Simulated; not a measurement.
# CaHf: one candidate of a structure search, part 2 of 2

Aim: relax a trial structure of CaHf and see where it ends.

DFT PBE, scalar-relativistic, plane waves, PAW. Earlier steps stand in the parts before.

## (4) Relaxation on the finer mesh

The end of the coarse run is made exact in the group found at a tolerance of 0.06 Å and reduced to its primitive cell.

Input file input.yaml:

```yaml
crystal:
  lattice:
    - [3.2916145877, 0.0, 0.0]
    - [-1.6458072939, 2.8506218524, 0.0]
    - [0.0, 0.0, 5.832635846]
  atoms:
    - { symbol: Ca, position: [0.0, 0.0, 0.5] }
    - { symbol: Hf, position: [0.6666666667, 0.3333333333, 0.0] }
basis:
  ecutwfc: 420
kpoints:
  mp_grid: { grid: [18, 18, 10] }
hamiltonian:
  xc: pbe
scf:
  occupations: { method: gaussian, width: 0.1 }
output:
  forces: true
  stress: true
  eigenvalues: true
relax:
  adjacent_minimum: "off"
  f_tol: 0.01
  max_steps: 80
  cell: { stress_tol: 0.05 }
```

The run is started by

```
> dft run input.yaml --threads 1 --pin off --max-ram 2560MiB --backend cpu --events-out ev --progress --plain --runs-dir out
```

Log (excerpt; [...] marks lines left out):

```text
Warning: RAYON_NUM_THREADS=1 ignored (pool sized by the plan → 1); use --threads N
[...]
Pseudopotentials: kind: paw
Pseudopotential: Ca, paw, valence charge 10, recommended cutoff 420 eV (normal), Ca.paw
Pseudopotential: Hf, paw, valence charge 26, recommended cutoff 420 eV (normal), Hf.paw
Functional definition: PBE
[...]
Crystal: 2 atoms, lattice volume = 54.728 Å³
Basis set: ecut = 420 eV, 1087 PW (Γ), exchange–correlation on 48×48×80 points (8 copies of the dense FFT grid, shifted against one another)
Bands: 22, of which v1, the nominal top of the filled ones, is band 18 counted from 1 (17 counted from 0)
Symmetry: 12 space group operations
Space group: P-6m2 (ITA 187), of the structure as read, at distance tolerance 3.8e-5 Å
k-points: 222 of 3240 (time reversal used)
[...]
Fermi energy:    11.927371 eV
[...]
--- Forces (eV/Å), atoms counted from 1 ---
  atom   1  Ca     0.00000000    -0.00000000     0.00000000
  atom   2  Hf     0.00000000     0.00000000     0.00000000
[...]
--- Stress (GPa, compression-positive) ---
       -0.024253      -0.000000       0.000000
       -0.000000      -0.024253       0.000000
        0.000000       0.000000       0.004595
  P = ⅓ Tr σ = -0.0146 GPa (-0.146 kbar)
--- Band table (eV; the first three rows and the last of 222) ---
[... band rows left out ...]
[...]
--- Relaxed structure (3 steps of the walk, 3 accepted, 1 SCFs on fresh bases) ---
  F+E_penalty+E_count = -17537.29470010 eV   max|allowed force component| = 5.551e-17 eV/Å   (the final SCF, on the basis selected at the relaxed cell)
  cell:  # Å, volume = 55.0282 Å³
    - [3.2919248330633266, 2.887016765169523e-11, 0.0]
    - [-1.6459624165566658, 2.850890532767253, 0.0]
    - [0.0, 0.0, 5.863472859904844]
  atoms:
    - { symbol: Ca, position: [-2.7755575615628914e-17, 0.0, 0.5000000000000001] }
    - { symbol: Hf, position: [0.6666666666666667, 0.3333333333333333, 0.0] }
```

It took 1.9 min on 1 thread of Arm Neoverse V1, shared host; peak memory 0.54 GiB.

The steps of the relaxation:

```csv
step,energy from step 1 (eV/cell),largest force component (eV/Å),pressure (GPa),volume (Å³)
1,0.0000,0.0000,0.25,54.73
2,-0.0004,0.0000,-0.05,55.07
3,-0.0004,0.0000,-0.01,55.03
4,-0.0005,0.0000,-0.01,55.03
```

Step 1 is the start. Step 4 repeats the geometry before it on a plane-wave basis chosen anew for that cell, so its energy need not be comparable with the rows above.

|  | before | after | change |
| --- | --- | --- | --- |
| a (Å) | 3.292 | 3.292 | 0.0 % |
| b (Å) | 3.292 | 3.292 | 0.0 % |
| c (Å) | 5.833 | 5.863 | +0.5 % |
| volume (Å³/atom) | 27.36 | 27.51 | +0.5 % |
| shortest distance (Å) | 3.292 | 3.292 | 0.0 % |
| space group (0.01 Å) | P-6m2 | P-6m2 | same |

Forces and stress were held to the start's 12 operations: a distortion of lower symmetry was not tested.

## (5) Changing settings: eigensolver.kind davidson

Input file input.yaml:

```yaml
crystal:
  lattice:
    - [3.2919248331, 0.0, 0.0]
    - [-1.6459624166, 2.8508905328, 0.0]
    - [0.0, 0.0, 5.8634728599]
  atoms:
    - { symbol: Ca, position: [0.0, 0.0, 0.5] }
    - { symbol: Hf, position: [0.6666666667, 0.3333333333, 0.0] }
basis:
  ecutwfc: 420
kpoints:
  mp_grid: { grid: [18, 18, 10] }
hamiltonian:
  xc: pbe
scf:
  occupations: { method: gaussian, width: 0.1 }
  eigensolver: { kind: davidson }
output:
  forces: true
  eigenvalues: true
  stress: true
```

The run is started by

```
> dft run input.yaml --threads 1 --pin off --max-ram 2560MiB --backend cpu --events-out ev --progress --plain --runs-dir out
```

Log (excerpt; [...] marks lines left out):

```text
Warning: RAYON_NUM_THREADS=1 ignored (pool sized by the plan → 1); use --threads N
[...]
Pseudopotentials: kind: paw
Pseudopotential: Ca, paw, valence charge 10, recommended cutoff 420 eV (normal), Ca.paw
Pseudopotential: Hf, paw, valence charge 26, recommended cutoff 420 eV (normal), Hf.paw
Functional definition: PBE
[...]
Crystal: 2 atoms, lattice volume = 55.028 Å³
Basis set: ecut = 420 eV, 1087 PW (Γ), exchange–correlation on 48×48×80 points (8 copies of the dense FFT grid, shifted against one another)
Bands: 22, of which v1, the nominal top of the filled ones, is band 18 counted from 1 (17 counted from 0)
Symmetry: 12 space group operations
Space group: P-6m2 (ITA 187), of the structure as read, at distance tolerance 3.8e-5 Å
k-points: 222 of 3240 (time reversal used)
[...]
SCF iter   1: F=—  HF=-17537.297625 eV  |F-HF|=—  |Δ(HF+E_count)|=         —  Δρ=4.40e-3  dr2=3.26e-2  ethr=1.77e-3  ⟨swp⟩=9.1  Hψ=20302  notcnv=1
[...]
SCF iter   8: F=-17537.294700 eV  HF=-17537.294700 eV  |F-HF|=1.35e-8  |Δ(HF+E_count)|=   4.16e-8  Δρ=5.13e-6  dr2=2.90e-8  ethr=1.37e-9  ⟨swp⟩=5.0  Hψ=13219  notcnv=0
[...]
SCF converged after 8 iterations
Free energy (F): -17537.294700 eV
[...]
E sigma→0 (E₀):  -17537.287541 eV
Entropy (-TS):   -0.014319 eV (-7.159 meV/atom)
Fermi energy:    11.927400 eV
[...]
--- Forces (eV/Å), atoms counted from 1 ---
  atom   1  Ca    -0.00000000    -0.00000000     0.00000000
  atom   2  Hf     0.00000000     0.00000000     0.00000000
[...]
--- Stress (GPa, compression-positive) ---
       -0.024055       0.000000       0.000000
        0.000000      -0.024055       0.000000
        0.000000       0.000000       0.004548
  P = ⅓ Tr σ = -0.0145 GPa (-0.145 kbar)
--- Band table (eV; the first three rows and the last of 222) ---
  k-point 0: bands = ["-50.2188", "-28.9341", "-18.9162", "-18.5965", "-18.5965", "-9.8679", "-9.7542", "-9.7542", "-0.2107", "-0.1930", "-0.1930", "-0.1900", "-0.1874", "-0.1874", "-0.1318", "6.2515", "9.7222", "11.8810", "13.5889", "13.5889", "13.6158", "15.2848"]
[...]
```

Wall time 43 s (1 thread of Arm Neoverse V1, shared host); peak memory 0.43 GiB.

```tsv
run	ending	energy change	pressure (GPa)	gap (eV)	force (eV/Å)	cycles	time
step 4	converged	0	0.0	0.00	0.00	-	1.9 min
variant	converged	0.0 meV/atom	0.0	0.00	0.00	8	43 s
```

With the changed solver the energy agrees within 0.5 meV/atom.

## (6) Results

What follows sums up all 2 parts. Changes of volume or cell count from the first structure of part 1.

```
                              quantity                                                                       value
symmetry at the end (tolerance 0.05 Å)                                                 space group P-6m2 (No. 187)
                     conventional cell  a = 3.292 Å, b = 3.292 Å, c = 5.863 Å, α = 90.00°, β = 90.00°, γ = 120.00°
                                volume                                                               27.51 Å³/atom
              energy over the elements                                                               +0.47 eV/atom
                       gap on the mesh                                                                none (metal)
```

What this shows: The space group P-6m2 (No. 187) is kept, and the volume per atom grows by 21.8 % from the first guess. With a positive formation energy it can't be a ground state. No finished test with a distortion of lower symmetry is shown, so the end may be a saddle point. Spin-orbit coupling is left out for Hf.
